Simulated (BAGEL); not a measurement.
**PBE0/6-31G(d) (density fitting with cc-pvqz-jkfit, spherical functions) run of C7H8 (toluene)**

Aim: the energy change on altering one bond length of C7H8 (toluene) at PBE0/6-31G* (density fitting with cc-pvqz-jkfit, spherical functions), from 2 runs. 

Program for the calculation: BAGEL 1.2.2.

**What was measured.**

NIST CCCBDB quotes, for the gas: dipole moment 0.33 D.

The runs below are set against these values where they give the same quantity.

## (1) The system as given

The species is C7H8 (15 atoms), meant as a singlet with charge 0. As SMILES, `Cc1ccccc1`. The shape is that of a PBE0-D4/def2-TZVP optimisation.

Bond lengths: C1–C2 1.498 Å, C2–C3 1.392 Å, C3–C4 1.386 Å, C4–C5 1.387 Å, C5–C6 1.387 Å, C2–C7 1.392 Å, C6–C7 1.386 Å, C1–H8 1.092 Å, C1–H9 1.095 Å, C1–H10 1.092 Å, C3–H11 1.085 Å, C4–H12 1.084 Å, C5–H13 1.084 Å, C6–H14 1.084 Å, C7–H15 1.085 Å. Some angles: C1–C2–C3 120.9°, C1–C2–C7 120.9°, C3–C2–C7 118.2°, C2–C3–C4 121.0°, C3–C4–C5 120.2°, C4–C5–C6 119.4°, C5–C6–C7 120.2°, C2–C7–C6 121.0°, C2–C1–H8 111.4°, C2–C1–H9 110.9°.

## (2) The energy at PBE0/6-31G(d) (density fitting with cc-pvqz-jkfit, spherical functions)

The input, calc.json:

```json
{ "bagel" : [

{
  "title" : "molecule",
  "basis" : "6-31gs.json",
  "df_basis" : "cc-pvqz-jkfit",
  "angstrom" : true,
  "geometry" : [
    { "atom" : "C", "xyz" : [      -0.457970,      -0.224990,       2.156180 ] },
    { "atom" : "C", "xyz" : [      -0.161380,      -0.081260,       0.694530 ] },
    { "atom" : "C", "xyz" : [       0.613210,      -1.024790,       0.026050 ] },
    { "atom" : "C", "xyz" : [       0.913760,      -0.878850,      -1.319550 ] },
    { "atom" : "C", "xyz" : [       0.440750,       0.217790,      -2.024210 ] },
    { "atom" : "C", "xyz" : [      -0.335760,       1.163480,      -1.371560 ] },
    { "atom" : "C", "xyz" : [      -0.633070,       1.012320,      -0.025970 ] },
    { "atom" : "H", "xyz" : [      -0.475390,      -1.273890,       2.457720 ] },
    { "atom" : "H", "xyz" : [       0.304550,       0.276480,       2.760520 ] },
    { "atom" : "H", "xyz" : [      -1.421240,       0.219820,       2.412760 ] },
    { "atom" : "H", "xyz" : [       0.984260,      -1.888440,       0.568920 ] },
    { "atom" : "H", "xyz" : [       1.517110,      -1.627560,      -1.820660 ] },
    { "atom" : "H", "xyz" : [       0.671940,       0.332420,      -3.076920 ] },
    { "atom" : "H", "xyz" : [      -0.715780,       2.022180,      -1.913700 ] },
    { "atom" : "H", "xyz" : [      -1.244980,       1.755280,       0.475910 ] }
  ]
},

{
  "title" : "ks",
  "xc_func" : "pbe0",
  "charge" : 0
},

{
  "title" : "print",
  "file" : "orbitals.molden",
  "orbitals" : true
}

]}
```

The basis set 6-31G* is read from a file made from the Basis Set Exchange's data (not shown).

Run with:

```sh
$ BAGEL_NUM_THREADS=1 BAGEL calc.json > calc.out
```

Log:

```text
* using 1 threads per process

  ===============================================================
  ===============================================================

  *** Geometry ***

  { "atom" : "C", "xyz" : [     -0.865438,     -0.425169,      4.074590 ] },
  { "atom" : "C", "xyz" : [     -0.304964,     -0.153559,      1.312471 ] },
  { "atom" : "C", "xyz" : [      1.158799,     -1.936572,      0.049227 ] },
  { "atom" : "C", "xyz" : [      1.726756,     -1.660786,     -2.493588 ] },
  { "atom" : "C", "xyz" : [      0.832897,      0.411563,     -3.825203 ] },
  { "atom" : "C", "xyz" : [     -0.634494,      2.198659,     -2.591873 ] },
[... 7 lines of this table left out ...]
  { "atom" : "H", "xyz" : [     -1.352628,      3.821366,     -3.616369 ] },
  { "atom" : "H", "xyz" : [     -2.352671,      3.316998,      0.899340 ] },

  Number of auxiliary basis functions:     1150

  Since a DF basis is specified, we compute 2- and 3-index integrals:
    o Being stored without compression. Storage requirement is 0.120 GB

  Number of basis functions:      114
  Number of electrons      :       50

    * METHOD: MOLECULE                             3.03

  *** Kohn-Sham DFT ***

    * Removing 32927 points whose weight is below 1.00e-10
    * Grid points: 190663

  === Nuclear Repulsion ===
   270.3618079966

       - DIIS with orbital gradients will be used.

  === KS iteration (pbe0 / 6-31gs.json) ===
      0       -211.14700094          0.15593059           1.68
      1       -170.67855735          0.12568558           2.09
      2       -163.89757315          0.17681833           1.48
      3       -244.02841878          0.11444593           1.47
      4       -240.79562775          0.12860818           1.46
      5       -266.52037004          0.05464137           1.47
[... 15 lines of this table left out ...]
     21       -271.22942571          0.00000002           1.47
     22       -271.22942571          0.00000000           1.47
    * SCF iteration converged.

    * Permanent dipole moment:
           (    0.014785,     0.004468,    -0.132262) a.u.

    * METHOD: KS                                  38.45

    * METHOD: PRINT                                0.02

  ===============================================================
```

Wall time 42 s (1 thread of Intel Xeon Platinum 8259CL at 2.50GHz (Skylake/Cascade Lake), shared host); peak memory 1 GiB.

## (3) The distorted shape, same level

The input, dft.json:

```json
{ "bagel" : [

{
  "title" : "molecule",
  "basis" : "6-31gs.json",
  "df_basis" : "cc-pvqz-jkfit",
  "angstrom" : "true",
  "geometry" : [
    { "atom" : "C", "xyz" : [    0.697947,   -0.758759,    1.848286 ] },
    { "atom" : "C", "xyz" : [    0.994537,   -0.615029,    0.386636 ] },
    { "atom" : "C", "xyz" : [    1.769127,   -1.558559,   -0.281844 ] },
    { "atom" : "C", "xyz" : [    2.069677,   -1.412619,   -1.627444 ] },
    { "atom" : "C", "xyz" : [    1.596667,   -0.315979,   -2.332104 ] },
    { "atom" : "C", "xyz" : [    0.820157,    0.629711,   -1.679454 ] },
    { "atom" : "C", "xyz" : [    0.522847,    0.478551,   -0.333864 ] },
    { "atom" : "H", "xyz" : [    0.680527,   -1.807659,    2.149826 ] },
    { "atom" : "H", "xyz" : [    1.460467,   -0.257289,    2.452626 ] },
    { "atom" : "H", "xyz" : [   -1.421240,    0.219820,    2.412760 ] },
    { "atom" : "H", "xyz" : [    2.140177,   -2.422209,    0.261026 ] },
    { "atom" : "H", "xyz" : [    2.673027,   -2.161329,   -2.128554 ] },
    { "atom" : "H", "xyz" : [    1.827857,   -0.201349,   -3.384814 ] },
    { "atom" : "H", "xyz" : [    0.440137,    1.488411,   -2.221594 ] },
    { "atom" : "H", "xyz" : [   -0.089063,    1.221511,    0.168016 ] }
  ]
},
{ "title" : "ks", "xc_func" : "pbe0" },
{ "title" : "print", "file" : "orbitals.molden", "orbitals" : "true" }

]}
```

The basis set 6-31G* is read from a file made from the Basis Set Exchange's data (not shown).

Run with:

```sh
$ BAGEL_NUM_THREADS=1 BAGEL dft.json > dft.out
```

Log:

```text
* using 1 threads per process

  ===============================================================
  ===============================================================

  *** Geometry ***

  { "atom" : "C", "xyz" : [      1.318929,     -1.433847,      3.492754 ] },
  { "atom" : "C", "xyz" : [      1.879403,     -1.162236,      0.730636 ] },
  { "atom" : "C", "xyz" : [      3.343166,     -2.945250,     -0.532608 ] },
  { "atom" : "C", "xyz" : [      3.911123,     -2.669463,     -3.075423 ] },
  { "atom" : "C", "xyz" : [      3.017263,     -0.597114,     -4.407038 ] },
  { "atom" : "C", "xyz" : [      1.549872,      1.189981,     -3.173708 ] },
[... 7 lines of this table left out ...]
  { "atom" : "H", "xyz" : [      0.831738,      2.812689,     -4.198204 ] },
  { "atom" : "H", "xyz" : [     -0.168305,      2.308321,      0.317504 ] },

  Number of auxiliary basis functions:     1150

  Since a DF basis is specified, we compute 2- and 3-index integrals:
    o Being stored without compression. Storage requirement is 0.120 GB

  Number of basis functions:      114
  Number of electrons      :       50

    * METHOD: MOLECULE                             3.43

  *** Kohn-Sham DFT ***

    * Removing 31692 points whose weight is below 1.00e-10
    * Grid points: 191898

  === Nuclear Repulsion ===
   267.1198651580

       - DIIS with orbital gradients will be used.

  === KS iteration (pbe0 / 6-31gs.json) ===
      0       -211.71481534          0.15536657           1.57
      1       -173.17727480          0.12440891           1.47
      2       -165.75464139          0.17646298           1.52
      3       -244.81567068          0.11395155           1.74
      4       -241.37762272          0.12562877           1.50
      5       -266.51694924          0.05334155           1.44
[... 19 lines of this table left out ...]
     25       -271.04897706          0.00000001           1.46
     26       -271.04897706          0.00000000           1.45
    * SCF iteration converged.

    * Permanent dipole moment:
           (   -0.609716,     0.206032,     0.336295) a.u.

    * METHOD: KS                                  42.48

    * METHOD: PRINT                                0.02

  ===============================================================
```

Wall time 47 s (1 thread of Intel Xeon Platinum 8259CL at 2.50GHz (Skylake/Cascade Lake), shared host); peak memory 1 GiB.

## (4) Results

Level: PBE0/6-31G* (density fitting with cc-pvqz-jkfit, spherical functions).

| quantity | value |
| --- | --- |
| first shape: total energy | -271.22943 Eh |
| first shape: dipole moment | 0.34 D |
| first shape: HOMO energy | -6.70 eV |
| first shape: LUMO energy | 0.33 eV |
| first shape: HOMO–LUMO gap | 7.03 eV |
| distorted shape: total energy | -271.04898 Eh |
| distorted shape: dipole moment | 1.85 D |
| distorted shape: HOMO energy | -6.57 eV |
| distorted shape: LUMO energy | -2.76 eV |
| distorted shape: HOMO–LUMO gap | 3.81 eV |
| energy change with the C1–H10 bond stretched from 1.092 to 2.401 Å | 4.910 eV |

One bond (distorted shape) is far stretched, which a spin-restricted single reference describes badly; a broken-symmetry solution may lie lower. With the C1–H10 bond stretched from 1.092 to 2.401 Å the energy rises by 4.91 eV (474 kJ/mol). The first shape isn't relaxed at this level, so the change isn't measured from a minimum. A restricted reference can't describe the breaking bond well at this length. The measured dipole moment is 0.33 D (NIST CCCBDB); the computed value is within 0.01 D.
